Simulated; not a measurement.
# CH5Al2F: a spread of methods and bases

How do the results and run time of CH5Al2F respond when the settings are drawn wide?

Method: the settings change from run to run; program: unnamed code, Gaussian basis.

### Step 1. The molecule

The geometry comes from an earlier relaxation with PBE0-D4 in a triple-zeta def2 set; it is a stationary point, not always the lowest conformer.

SMILES `[CH3][AlH][AlH][F]`, 9 atoms, charge 0, spin multiplicity 1.

Atoms are counted from 1 here; the program's logs count them from 0.

Bond lengths: C1–Al2 1.958 Å, C1–H5 1.095 Å, C1–H6 1.097 Å, C1–H7 1.091 Å, Al2–Al3 2.599 Å, Al2–H8 1.598 Å, Al3–F4 1.662 Å, Al3–H9 1.593 Å. Angles: Al2–C1–H5 110.4°, Al2–C1–H6 109.5°, Al2–C1–H7 114.4°, H5–C1–H6 106.2°, H5–C1–H7 108.2°, H6–C1–H7 107.8°, C1–Al2–Al3 123.6°, C1–Al2–H8 117.1°, Al3–Al2–H8 119.4°, Al2–Al3–F4 115.8°, Al2–Al3–H9 130.4°, F4–Al3–H9 113.8°.

### Step 2. wPBEh/def2-TZVPP

in.yaml

```yaml
crystal:
  periodic: [false, false, false]
  atoms:
    - {symbol: C, position_ang: [-0.301868, 0.945786, -1.465396]}
    - {symbol: Al, position_ang: [-0.305627, -0.652344, -0.334396]}
    - {symbol: Al, position_ang: [0.568583, -0.683874, 2.112642]}
    - {symbol: F, position_ang: [2.198410, -0.955373, 2.295497]}
    - {symbol: H, position_ang: [0.162689, 0.727477, -2.432799]}
    - {symbol: H, position_ang: [-1.334918, 1.243040, -1.681825]}
    - {symbol: H, position_ang: [0.207827, 1.806207, -1.028186]}
    - {symbol: H, position_ang: [-0.898510, -1.992019, -0.971641]}
    - {symbol: H, position_ang: [-0.208284, -0.485199, 3.489004]}
basis:
  gaussian: {orbitals: def2-TZVPP}
hamiltonian: {xc: {name: wPBEh}}
```

Started as:

```bash
dft run in.yaml --threads 2 --pin off --events-out ev --progress --plain --max-ram 4352MiB
```

The log of the run:

```text
Functional definition: wPBEh
  name "wPBEh"
  cite "Heyd, Scuseria & Ernzerhof, J. Chem. Phys. 118, 8207 (2003) doi:10.1063/1.1564060"
  cite "Krukau, Vydrov, Izmaylov & Scuseria, J. Chem. Phys. 125, 224106 (2006) doi:10.1063/1.2404663"
  cite "Heyd & Scuseria, J. Chem. Phys. 120, 7274 (2004) doi:10.1063/1.1668634"
  cite "Ernzerhof & Perdew, J. Chem. Phys. 109, 3313 (1998) doi:10.1063/1.476928"
  cite "Perdew, Burke & Ernzerhof, Phys. Rev. Lett. 77, 3865 (1996) doi:10.1103/PhysRevLett.77.3865"
  parent pbe
  parameter a = 0.25
  parameter omega = 0.11/bohr
  exchange = wpbe_x - a*pbe_x_sr(omega) + a*exact_x_sr(omega)
  correlation = pbe_c
1231 factors; their error is unknown
121 factors; integrals over basis functions are off by at most 7.5e-7 eV
mean field evaluation 1: about -17014.7563 eV, gradient 6.6e1 eV
mean field evaluation 2: about -16999.1142 eV, gradient 1.1e2 eV
mean field evaluation 4: about -17023.7023 eV, gradient 7.4e0 eV
mean field evaluation 8: about -17023.8155 eV, gradient 4.7e-2 eV
mean field evaluation 16: about -17023.8401 eV, gradient 5.5e-5 eV
mean field -17023.84013974 eV, -625.6145859620 hartree, gradient 5.5e-5 eV, S^2 0.000000; 0 other end points of the search recorded, 0 dependent functions left out
reference -17023.84019295 eV, -625.6145879178 hartree; 23, 23 occupied and 193, 193 virtual orbitals, 1231 factors
Total energy: -17023.84019295 eV, -625.6145879178 hartree
```

It took 3.6 s on 2 threads of Arm Neoverse V1, shared host; peak memory 0.37 GiB.

### Step 3. rPW86-PBE/6-31G

Set apart from the defaults: multiplicity 3, a grid of angular degree 11, D3(BJ) dispersion, high accuracy.

in.yaml: that of step 2 with these lines changed.

```diff
@@ -13,3 +13,6 @@
 basis:
-  gaussian: {orbitals: def2-TZVPP}
-hamiltonian: {xc: {name: wPBEh}}
+  gaussian: {orbitals: 6-31G, final_grid: {core_spheres: 5, valence_spheres: 4, degree: 11}}
+magnetization: {spin_polarized: true, initial_magnetization: 2}
+hamiltonian: {xc: {name: rPW86-PBE}, dispersion: d3bj}
+accuracy: high
+output: {forces: true}
```

Launched as before.

The log of the run (excerpt; [...] marks lines left out):

```text
Functional definition: rPW86-PBE
  name "rPW86-PBE"
  cite "Murray, Lee & Langreth, J. Chem. Theory Comput. 5, 2754 (2009) doi:10.1021/ct900365q"
  cite "Perdew, Burke & Ernzerhof, Phys. Rev. Lett. 77, 3865 (1996) doi:10.1103/PhysRevLett.77.3865"
  parent pbe
[...]
1301 factors; integrals over basis functions are off by at most 3.7e-9 eV
[...]
mean field -17046.98601199 eV, -626.4651810785 hartree, gradient 8.6e-8 eV, S^2 2.001758; 6 other end points of the search recorded, 0 dependent functions left out
[...]
reference -17046.98602791 eV, -626.4651816637 hartree; 24, 22 occupied and 30, 32 virtual orbitals, 1301 factors
Total energy: -17047.12376995 eV, -626.4702435900 hartree
Atom 0 at    -0.301868     0.945786    -1.465396 Å, force     0.266015     0.881680    -0.205904 eV/Å
Atom 1 at    -0.305627    -0.652344    -0.334396 Å, force    -0.300022    -0.388242    -0.446724 eV/Å
Atom 2 at     0.568583    -0.683874     2.112642 Å, force    -1.837454     0.237491    -0.236686 eV/Å
Atom 3 at     2.198410    -0.955373     2.295497 Å, force     2.273181    -0.102169     0.198973 eV/Å
Atom 4 at     0.162689     0.727477    -2.432799 Å, force     0.329275    -0.211299    -0.195747 eV/Å
Atom 5 at    -1.334918     1.243040    -1.681825 Å, force    -0.257104    -0.118639     0.277681 eV/Å
Atom 6 at     0.207827     1.806207    -1.028186 Å, force     0.128060     0.315616     0.019710 eV/Å
Atom 7 at    -0.898510    -1.992019    -0.971641 Å, force    -0.282088    -0.463674     0.399907 eV/Å
Atom 8 at    -0.208284    -0.485199     3.489004 Å, force    -0.319864    -0.150765     0.188790 eV/Å
Dipole moment:    -0.254277     0.290668     0.024760 e Å
```

Run time: 5 s. Hardware: 2 threads of Arm Neoverse V1, shared host.

Largest force 2.284 eV/Å, dipole 1.86 D, ⟨S²⟩ 2.002.

### Step 4. CCSD/def2-SVPD

Set apart from the defaults: relativity set to scalar.

in.yaml: that of step 3 with these lines changed.

```diff
@@ -13,6 +13,4 @@
 basis:
-  gaussian: {orbitals: 6-31G, final_grid: {core_spheres: 5, valence_spheres: 4, degree: 11}}
-magnetization: {spin_polarized: true, initial_magnetization: 2}
-hamiltonian: {xc: {name: rPW86-PBE}, dispersion: d3bj}
-accuracy: high
-output: {forces: true}
+  gaussian: {orbitals: def2-SVPD}
+hamiltonian: {xc: {name: HF}, pseudopotentials: {relativity: scalar}}
+correlation: {method: ccsd}
```

The command is unchanged.

The log of the run (excerpt; [...] marks lines left out):

```text
Functional definition: HF
  name "HF"
  cite "Fock, Z. Phys. 61, 126 (1930) doi:10.1007/BF01340294"
  parent pbe
[...]
1242 factors; integrals over basis functions are off by at most 1.1e-3 eV
[...]
mean field -17000.32325231 eV, -624.7503562892 hartree, gradient 1.7e-6 eV, S^2 0.000000; 0 other end points of the search recorded, 0 dependent functions left out
12 core orbitals not correlated: weight in the atoms' cores, before any rotation towards them, 1.000 or more for the frozen orbitals, at most 0.000 for the correlated occupied ones
reference -17000.32325231 eV, -624.7503562892 hartree; 11, 11 occupied and 108, 108 virtual orbitals, 1242 factors
second order -13.03824314 eV of doubles, -0.00000000 eV of singles
cycle   1  -13.73418257 eV  change   -7.0e-1 eV  update   1.0e-1
[...]
cycle  10  -14.24279743 eV  change   -1.1e-5 eV  update   1.1e-5
Total energy: -17014.56604974 eV, -625.2737694408 hartree
Relativity: scalar
```

It took 7.5 s on 2 threads of Arm Neoverse V1, shared host; peak memory 0.72 GiB.

T1 0.014.

### Step 5. PBE-QIDH/def2-mTZVP

This run has charge -1, multiplicity 2, the search for lower states set to light.

in.yaml: that of step 4 with these lines changed.

```diff
@@ -13,4 +13,7 @@
 basis:
-  gaussian: {orbitals: def2-SVPD}
-hamiltonian: {xc: {name: HF}, pseudopotentials: {relativity: scalar}}
-correlation: {method: ccsd}
+  gaussian: {orbitals: def2-mTZVP}
+total_charge: -1
+magnetization: {spin_polarized: true, initial_magnetization: 1}
+hamiltonian: {xc: {name: PBE-QIDH}}
+scf: {lower_state_search: light}
+output: {forces: true}
```

Launched as before.

The log of the run (excerpt; [...] marks lines left out):

```text
Functional definition: PBE-QIDH
  name "PBE-QIDH"
  cite "Brémond, Sancho-García, Pérez-Jiménez & Adamo, J. Chem. Phys. 141, 031101 (2014) doi:10.1063/1.4890314"
  cite "Perdew, Burke & Ernzerhof, Phys. Rev. Lett. 77, 3865 (1996) doi:10.1103/PhysRevLett.77.3865"
[...]
888 factors; integrals over basis functions are off by at most 1.1e-3 eV
[...]
mean field -17011.09668743 eV, -625.1462727275 hartree, gradient 6.7e-6 eV, S^2 0.759711; 2 other end points of the search recorded, 0 dependent functions left out
12 core orbitals not correlated: weight in the atoms' cores, before any rotation towards them, 1.000 or more for the frozen orbitals, at most 0.000 for the correlated occupied ones
reference -17011.09670550 eV, -625.1462733916 hartree; 12, 11 occupied and 73, 74 virtual orbitals, 888 factors
second order -13.62353371 eV of doubles, -0.00000000 eV of singles
[...]
Total energy: -17015.63788340 eV, -625.3131586015 hartree
Atom 0 at    -0.301868     0.945786    -1.465396 Å, force    -0.185420     0.401527    -0.638287 eV/Å
Atom 1 at    -0.305627    -0.652344    -0.334396 Å, force     0.182098    -0.347908     1.082585 eV/Å
Atom 2 at     0.568583    -0.683874     2.112642 Å, force    -0.813919     0.035097    -1.579707 eV/Å
Atom 3 at     2.198410    -0.955373     2.295497 Å, force     0.634463     0.022555     0.673981 eV/Å
Atom 4 at     0.162689     0.727477    -2.432799 Å, force     0.017402     0.144735     0.093157 eV/Å
Atom 5 at    -1.334918     1.243040    -1.681825 Å, force     0.198803     0.070809     0.036948 eV/Å
Atom 6 at     0.207827     1.806207    -1.028186 Å, force    -0.026794    -0.064510    -0.048540 eV/Å
Atom 7 at    -0.898510    -1.992019    -0.971641 Å, force    -0.187431    -0.186061    -0.129762 eV/Å
Atom 8 at    -0.208284    -0.485199     3.489004 Å, force     0.180798    -0.076245     0.509624 eV/Å
Dipole moment:     0.225035     0.376089     0.277087 e Å
```

It took 14 s on 2 threads of Arm Neoverse V1, shared host; peak memory 0.29 GiB.

Largest force 1.777 eV/Å, ⟨S²⟩ 0.760.

### Step 6. SPW92/pcseg-2

Set apart from the defaults: high accuracy.

in.yaml: that of step 5 with these lines changed.

```diff
@@ -13,7 +13,5 @@
 basis:
-  gaussian: {orbitals: def2-mTZVP}
-total_charge: -1
-magnetization: {spin_polarized: true, initial_magnetization: 1}
-hamiltonian: {xc: {name: PBE-QIDH}}
-scf: {lower_state_search: light}
+  gaussian: {orbitals: pcseg-2}
+hamiltonian: {xc: {name: SPW92}}
+accuracy: high
 output: {forces: true}
```

Launched as before.

The log of the run (excerpt; [...] marks lines left out):

```text
Functional definition: SPW92
  name "SPW92"
  cite "Dirac, Proc. Camb. Phil. Soc. 26, 376 (1930) doi:10.1017/S0305004100016108"
  cite "Slater, Phys. Rev. 81, 385 (1951) doi:10.1103/PhysRev.81.385"
  cite "Perdew & Wang, Phys. Rev. B 45, 13244 (1992) doi:10.1103/PhysRevB.45.13244"
[...]
3560 factors; integrals over basis functions are off by at most 2.1e-8 eV
[...]
mean field -16947.51904128 eV, -622.8098373261 hartree, gradient 2.3e-8 eV, S^2 0.000000; 0 other end points of the search recorded, 0 dependent functions left out
[...]
reference -16947.51904680 eV, -622.8098375288 hartree; 23, 23 occupied and 175, 175 virtual orbitals, 3560 factors
Total energy: -16947.51904680 eV, -622.8098375288 hartree
Atom 0 at    -0.301868     0.945786    -1.465396 Å, force     0.015936    -0.356316     0.301272 eV/Å
Atom 1 at    -0.305627    -0.652344    -0.334396 Å, force     0.089441     0.232967    -0.010399 eV/Å
Atom 2 at     0.568583    -0.683874     2.112642 Å, force     0.146566    -0.028303    -0.164987 eV/Å
Atom 3 at     2.198410    -0.955373     2.295497 Å, force    -0.161703     0.025596    -0.019053 eV/Å
Atom 4 at     0.162689     0.727477    -2.432799 Å, force     0.109104    -0.080328    -0.238893 eV/Å
Atom 5 at    -1.334918     1.243040    -1.681825 Å, force    -0.260844     0.053919    -0.053646 eV/Å
Atom 6 at     0.207827     1.806207    -1.028186 Å, force     0.130443     0.207160     0.124273 eV/Å
Atom 7 at    -0.898510    -1.992019    -0.971641 Å, force    -0.036373    -0.063804    -0.034366 eV/Å
Atom 8 at    -0.208284    -0.485199     3.489004 Å, force    -0.032570     0.009110     0.095799 eV/Å
Dipole moment:    -0.325544     0.187715    -0.247010 e Å
```

It took 15 s on 2 threads of Arm Neoverse V1, shared host; peak memory 0.81 GiB.

Largest force 0.467 eV/Å, dipole 2.16 D.

(Part 1 of 2 ends here.)
